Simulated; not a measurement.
**MoN+ (quintet): correlated methods under varied settings**

What do other methods and options give for MoN+ (quintet) at this geometry, and how long do they take?

Program: an electronic-structure code, Gaussian basis. Level of theory: the settings change from run to run. These are calculated values, not measurements.

14 further runs of the same task are left out: 4 for a known fault of the program, 5 that didn't finish, 5 set aside as unsound or not needed.

### 1 The geometry

The geometry is a PBE0/def2-TZVP stationary point (not a proven minimum) of the parent state, kept for this charge and spin. No spin-orbit coupling is included. Elements past krypton take def2 core potentials.

2 atoms, charge 1, spin multiplicity 5.

Atoms are counted from 1 here; the program's logs count them from 0.

Bond lengths: Mo1–N2 1.583 Å.

### 2 CASSCF(8,6)/def2-SVP

The input, in.yaml:

```yaml
crystal:
  periodic: [false, false, false]
  atoms:
    - {symbol: Mo, position_ang: [0.000000, 0.000000, 0.000000]}
    - {symbol: N, position_ang: [0.000000, 0.000000, 1.583400]}
basis:
  gaussian: {orbitals: def2-SVP}
total_charge: 1
magnetization: {spin_polarized: false, initial_magnetization: 4}
correlation: {active_space: {window: {electrons: 8, orbitals: 6}}}
output: {forces: true}
```

Command:

```console
dft run in.yaml --threads 1 --pin off --events-out ev --progress --plain --max-ram 2393MiB
```

Log:

```text
Functional definition: HF
  name "HF"
  cite "Fock, Z. Phys. 61, 126 (1930) doi:10.1007/BF01340294"
  parent pbe
  exchange = exact_x
  correlation = 0
469 factors; integrals over basis functions are off by at most 1.4e-3 eV
mean field evaluation 1: about -3301.6326 eV, gradient 4.4e1 eV
mean field evaluation 2: about -3301.8062 eV, gradient 4.4e1 eV
mean field evaluation 4: about -3306.2349 eV, gradient 5.5e0 eV
mean field evaluation 8: about -3306.4125 eV, gradient 1.4e0 eV
mean field evaluation 16: about -3306.4342 eV, gradient 1.6e-6 eV
mean field evaluation 32: about -3305.7611 eV, gradient 2.4e-6 eV
mean field evaluation 64: about -3306.4338 eV, gradient 1.6e-1 eV
mean field evaluation 96: about -3306.4219 eV, gradient 1.4e0 eV
mean field evaluation 128: about -3306.0492 eV, gradient 1.1e0 eV
mean field evaluation 160: about -3306.0466 eV, gradient 1.3e-1 eV
mean field -3306.43416136 eV, -121.5092142483 hartree, gradient 1.8e-6 eV, S^2 6.000000; 14 other end points of the search recorded, 0 dependent functions left out
reference -3306.43416136 eV, -121.5092142483 hartree; 12, 8 occupied and 33, 37 virtual orbitals, 469 factors
state -3306.54140906 eV, -121.5131555288 hartree
the calculation of the forces begins
Total energy: -3306.54140906 eV, -121.5131555288 hartree
Atom 0 at     0.000000     0.000000     0.000000 Å, force     0.000000    -0.000000    -5.114463 eV/Å
Atom 1 at     0.000000     0.000000     1.583400 Å, force    -0.000000     0.000000     5.114463 eV/Å
Dipole moment:     0.000000    -0.000000    -0.711576 e Å
```

It took 3.3 s on 1 thread of Arm Neoverse V2, shared host.

From the report: 15 determinants; active occupations 2.00, 2.00, 1.00, 1.00, 1.00, 1.00.

### 3 NEVPT2(6,8)/def2-SVP

Changes to in.yaml since step 2:

```diff
@@ -9,3 +9,4 @@
 magnetization: {spin_polarized: false, initial_magnetization: 4}
-correlation: {active_space: {window: {electrons: 8, orbitals: 6}}}
+correlation: {method: sc_nevpt2, electrons: outside_noble_gas, active_space: {window: {electrons: 6, orbitals: 8}}}
+scf: {lower_state_search: off}
 output: {forces: true}
```

The command is unchanged.

Log, shortened:

```text
Functional definition: HF
  name "HF"
  cite "Fock, Z. Phys. 61, 126 (1930) doi:10.1007/BF01340294"
  parent pbe
[...]
469 factors; integrals over basis functions are off by at most 1.4e-3 eV
[...]
mean field -3306.43416136 eV, -121.5092142483 hartree, gradient 1.8e-6 eV, S^2 6.000000; 0 other end points of the search recorded, 0 dependent functions left out
reference -3306.43416136 eV, -121.5092142483 hartree; 12, 8 occupied and 33, 37 virtual orbitals, 469 factors
state -3307.90012645 eV, -121.5630874719 hartree
state -3307.90012645 eV, -121.5630874719 hartree; corrected -3313.52175374 eV, -121.7696784643 hartree
[...]
Total energy: -3313.52175374 eV, -121.7696784643 hartree
Atom 0 at     0.000000     0.000000     0.000000 Å, force     0.000000    -0.000000    -6.850269 eV/Å
Atom 1 at     0.000000     0.000000     1.583400 Å, force    -0.000000     0.000000     6.850269 eV/Å
Dipole moment:     0.000000     0.000000    -0.406345 e Å
Checks for a lower state left out: stability, starts, cluster_reference, orbital_swaps, neighbouring_geometries, increment
```

Run time: 1.8 s. Hardware: 1 thread of Arm Neoverse V2, shared host.

From the report: 230 determinants; active occupations 1.88, 1.01, 1.00, 1.00, 0.97, 0.12, 0.01, 0.00.

### 4 HF/def2-SVP

The input, in.yaml:

```yaml
crystal:
  periodic: [false, false, false]
  atoms:
    - {symbol: Mo, position_ang: [0.000000, 0.000000, 0.000000]}
    - {symbol: N, position_ang: [0.000000, 0.000000, 1.583400]}
basis:
  gaussian: {orbitals: def2-SVP}
total_charge: 1
magnetization: {spin_polarized: false, initial_magnetization: 4}
hamiltonian: {xc: hf, pseudopotentials: {relativity: none}}
scf: {lower_state_search: full}
output: {orbitals: {seedname: orbitals}}
```

Same command.

Log, shortened:

```text
Functional definition: HF
  name "HF"
  cite "Fock, Z. Phys. 61, 126 (1930) doi:10.1007/BF01340294"
  parent pbe
[...]
469 factors; integrals over basis functions are off by at most 1.4e-3 eV
[...]
mean field -3306.43416136 eV, -121.5092142483 hartree, gradient 3.4e-6 eV, S^2 6.000000; 16 other end points of the search recorded, 0 dependent functions left out
reference -3306.43416136 eV, -121.5092142483 hartree; 12, 8 occupied and 33, 37 virtual orbitals, 469 factors
Total energy: -3306.43416136 eV, -121.5092142483 hartree
```

Run time: 1.7 s. Hardware: 1 thread of Arm Neoverse V2, shared host.

### 5 CASSCF(6,7)/def2-SVP

The input, in.yaml:

```yaml
crystal:
  periodic: [false, false, false]
  atoms:
    - {symbol: Mo, position_ang: [0.000000, 0.000000, 0.000000]}
    - {symbol: N, position_ang: [0.000000, 0.000000, 1.583400]}
basis:
  gaussian: {orbitals: def2-SVP}
total_charge: 1
magnetization: {spin_polarized: false, initial_magnetization: 4}
correlation: {active_space: {window: {electrons: 6, orbitals: 7}, states: [{multiplicity: 5, weights: [1, 1, 1, 1]}, {multiplicity: 7, weights: [1]}]}}
```

The command is unchanged.

Log, shortened:

```text
Functional definition: HF
  name "HF"
  cite "Fock, Z. Phys. 61, 126 (1930) doi:10.1007/BF01340294"
  parent pbe
[...]
799 factors; integrals over basis functions are off by at most 1.3e-7 eV
[...]
mean field -3306.43422381 eV, -121.5092165436 hartree, gradient 1.8e-6 eV, S^2 6.000000; 15 other end points of the search recorded, 0 dependent functions left out
reference -3306.43422381 eV, -121.5092165436 hartree; 12, 8 occupied and 33, 37 virtual orbitals, 799 factors
state -3307.54001370 eV, -121.5498535722 hartree
state -3307.06493317 eV, -121.5323946847 hartree
state -3306.33982099 eV, -121.5057473038 hartree
state -3305.84524899 eV, -121.4875721178 hartree
state -3303.79966653 eV, -121.4123983493 hartree
Total energy: -3306.11793667 eV, -121.4975932056 hartree
```

Wall time 12 s (1 thread of Arm Neoverse V2, shared host).

From the report: 147 determinants; active occupations (of the averaged states) 1.37, 1.36, 1.00, 1.00, 0.63, 0.62, 0.03.

### 6 NEVPT2(4,5)/def2-SVP

The input, in.yaml:

```yaml
crystal:
  periodic: [false, false, false]
  atoms:
    - {symbol: Mo, position_ang: [0.000000, 0.000000, 0.000000]}
    - {symbol: N, position_ang: [0.000000, 0.000000, 1.583400]}
basis:
  gaussian: {orbitals: def2-SVP}
total_charge: 1
magnetization: {spin_polarized: false, initial_magnetization: 4}
correlation: {method: sc_nevpt2, electrons: outside_noble_gas, active_space: {window: {electrons: 4, orbitals: 5}, states: [{multiplicity: 5, weights: [1, 1, 0.5]}], root: 2}}
```

Same command.

Log, shortened:

```text
Functional definition: HF
  name "HF"
  cite "Fock, Z. Phys. 61, 126 (1930) doi:10.1007/BF01340294"
  parent pbe
[...]
799 factors; integrals over basis functions are off by at most 1.3e-7 eV
[...]
mean field -3306.43422381 eV, -121.5092165436 hartree, gradient 1.8e-6 eV, S^2 6.000000; 15 other end points of the search recorded, 0 dependent functions left out
reference -3306.43422381 eV, -121.5092165436 hartree; 12, 8 occupied and 33, 37 virtual orbitals, 799 factors
state -3306.35009279 eV, -121.5061247854 hartree
state -3305.57760083 eV, -121.4777362294 hartree
state -3303.79895952 eV, -121.4123723670 hartree
state -3306.35009279 eV, -121.5061247854 hartree; corrected -3313.89345641 eV, -121.7833382853 hartree
state -3305.57760083 eV, -121.4777362294 hartree; corrected -3312.60558863 eV, -121.7360100174 hartree
state -3303.79895952 eV, -121.4123723670 hartree; corrected -3310.86689062 eV, -121.6721140440 hartree
Total energy: -3310.86689062 eV, -121.6721140440 hartree
```

Run time: 5.5 s. Hardware: 1 thread of Arm Neoverse V2, shared host.


### 7 MP2 on UHF/def2-SVP

The input, in.yaml:

```yaml
crystal:
  periodic: [false, false, false]
  atoms:
    - {symbol: Mo, position_ang: [0.000000, 0.000000, 0.000000]}
    - {symbol: N, position_ang: [0.000000, 0.000000, 1.583400]}
basis:
  gaussian: {orbitals: def2-SVP, fitting: {mean_field: def2-universal-jkfit}}
total_charge: 1
magnetization: {spin_polarized: true, initial_magnetization: 4}
hamiltonian: {pseudopotentials: {relativity: none}}
correlation: {method: mp2, electrons: outside_noble_gas}
```

Launched as before.

Log, shortened:

```text
Functional definition: HF
  name "HF"
  cite "Fock, Z. Phys. 61, 126 (1930) doi:10.1007/BF01340294"
  parent pbe
[...]
332 factors; integrals over basis functions are off by at most 7.0e-2 eV
[...]
mean field -3306.84365203 eV, -121.5242627530 hartree, gradient 2.4e-6 eV, S^2 6.348980; 19 other end points of the search recorded, 0 dependent functions left out
5 core orbitals not correlated: weight in the atoms' cores, before any rotation towards them, 0.978 or more for the frozen orbitals, at most 0.020 for the correlated occupied ones
reference -3306.84365203 eV, -121.5242627530 hartree; 7, 3 occupied and 33, 37 virtual orbitals, 332 factors
second order -6.31364105 eV of doubles, -0.00000000 eV of singles
Total energy: -3313.15729308 eV, -121.7562847822 hartree
```

Run time: 1.8 s. Hardware: 1 thread of Arm Neoverse V2, shared host.

From the report: ⟨S²⟩ of the determinant 6.349 (pure quintet: 6.00).

### 8 BCCD(T) on ROHF/def2-SVP

The input, in.yaml:

```yaml
crystal:
  periodic: [false, false, false]
  atoms:
    - {symbol: Mo, position_ang: [0.000000, 0.000000, 0.000000]}
    - {symbol: N, position_ang: [0.000000, 0.000000, 1.583400]}
basis:
  gaussian: {orbitals: def2-SVP}
total_charge: 1
magnetization: {spin_polarized: false, initial_magnetization: 4}
correlation: {method: bccd_t, electrons: valence}
scf: {lower_state_search: off}
output: {forces: true}
```

Launched as before.

Log, shortened:

```text
Functional definition: HF
  name "HF"
  cite "Fock, Z. Phys. 61, 126 (1930) doi:10.1007/BF01340294"
  parent pbe
[...]
469 factors; integrals over basis functions are off by at most 1.4e-3 eV
[...]
mean field -3306.43416136 eV, -121.5092142483 hartree, gradient 1.8e-6 eV, S^2 6.000000; 0 other end points of the search recorded, 0 dependent functions left out
1 core orbitals not correlated: weight in the atoms' cores, before any rotation towards them, 1.000 or more for the frozen orbitals, at most 0.000 for the correlated occupied ones
reference -3306.43416136 eV, -121.5092142483 hartree; 11, 7 occupied and 33, 37 virtual orbitals, 469 factors
second order -11.66059405 eV of doubles, -0.15983977 eV of singles
cycle   1  -10.52308855 eV  change     1.3e0 eV  update   1.7e-1
[...]
cycle  21  -11.35394238 eV  change    2.7e-7 eV  update   9.0e-8
perturbative correction -0.65753947 eV, -0.0241641298 hartree
[...]
Total energy: -3318.44564321 eV, -121.9506280646 hartree
Atom 0 at     0.000000     0.000000     0.000000 Å, force    -0.000000    -0.000000    -7.571674 eV/Å
Atom 1 at     0.000000     0.000000     1.583400 Å, force    -0.000000     0.000000     7.571674 eV/Å
Dipole moment:    -0.000000     0.000000    -0.429460 e Å
Checks for a lower state left out: starts, cluster_reference, orbital_swaps, neighbouring_geometries, increment
```

It took 11 s on 1 thread of Arm Neoverse V2, shared host; peak memory 0.25 GiB.

From the report: correlation -12.0115 eV; largest double amplitude 0.05.

### 9 All runs side by side

```
                                              level         correlated  functions  energy (eV)   time
                               CASSCF(8,6)/def2-SVP                            45   -3306.5414  3.3 s
                               NEVPT2(6,8)/def2-SVP  outside noble gas         45   -3313.5218  1.8 s
                                        HF/def2-SVP                            45   -3306.4342  1.7 s
      CASSCF(6,7)/def2-SVP (mean of several states)                            45   -3306.1179   12 s
NEVPT2(4,5)/def2-SVP (excited root 2 of an average)  outside noble gas         45   -3310.8669  5.5 s
                                MP2 on UHF/def2-SVP  outside noble gas         45   -3313.1573  1.8 s
                           BCCD(T) on ROHF/def2-SVP            valence         45   -3318.4456   11 s
```

### 10 Outcome

| quantity | value |
| --- | --- |
| runs | 7 |
| quickest | HF/def2-SVP, 1.7 s |
| slowest | CASSCF(6,7)/def2-SVP (mean of several states), 12 s |

Total energies in different bases, with other cores or another treatment of relativity can't be set against each other. CASSCF(6,7)/def2-SVP (mean of several states) took 7 times as long as HF/def2-SVP; the jobs differ in more than the method.
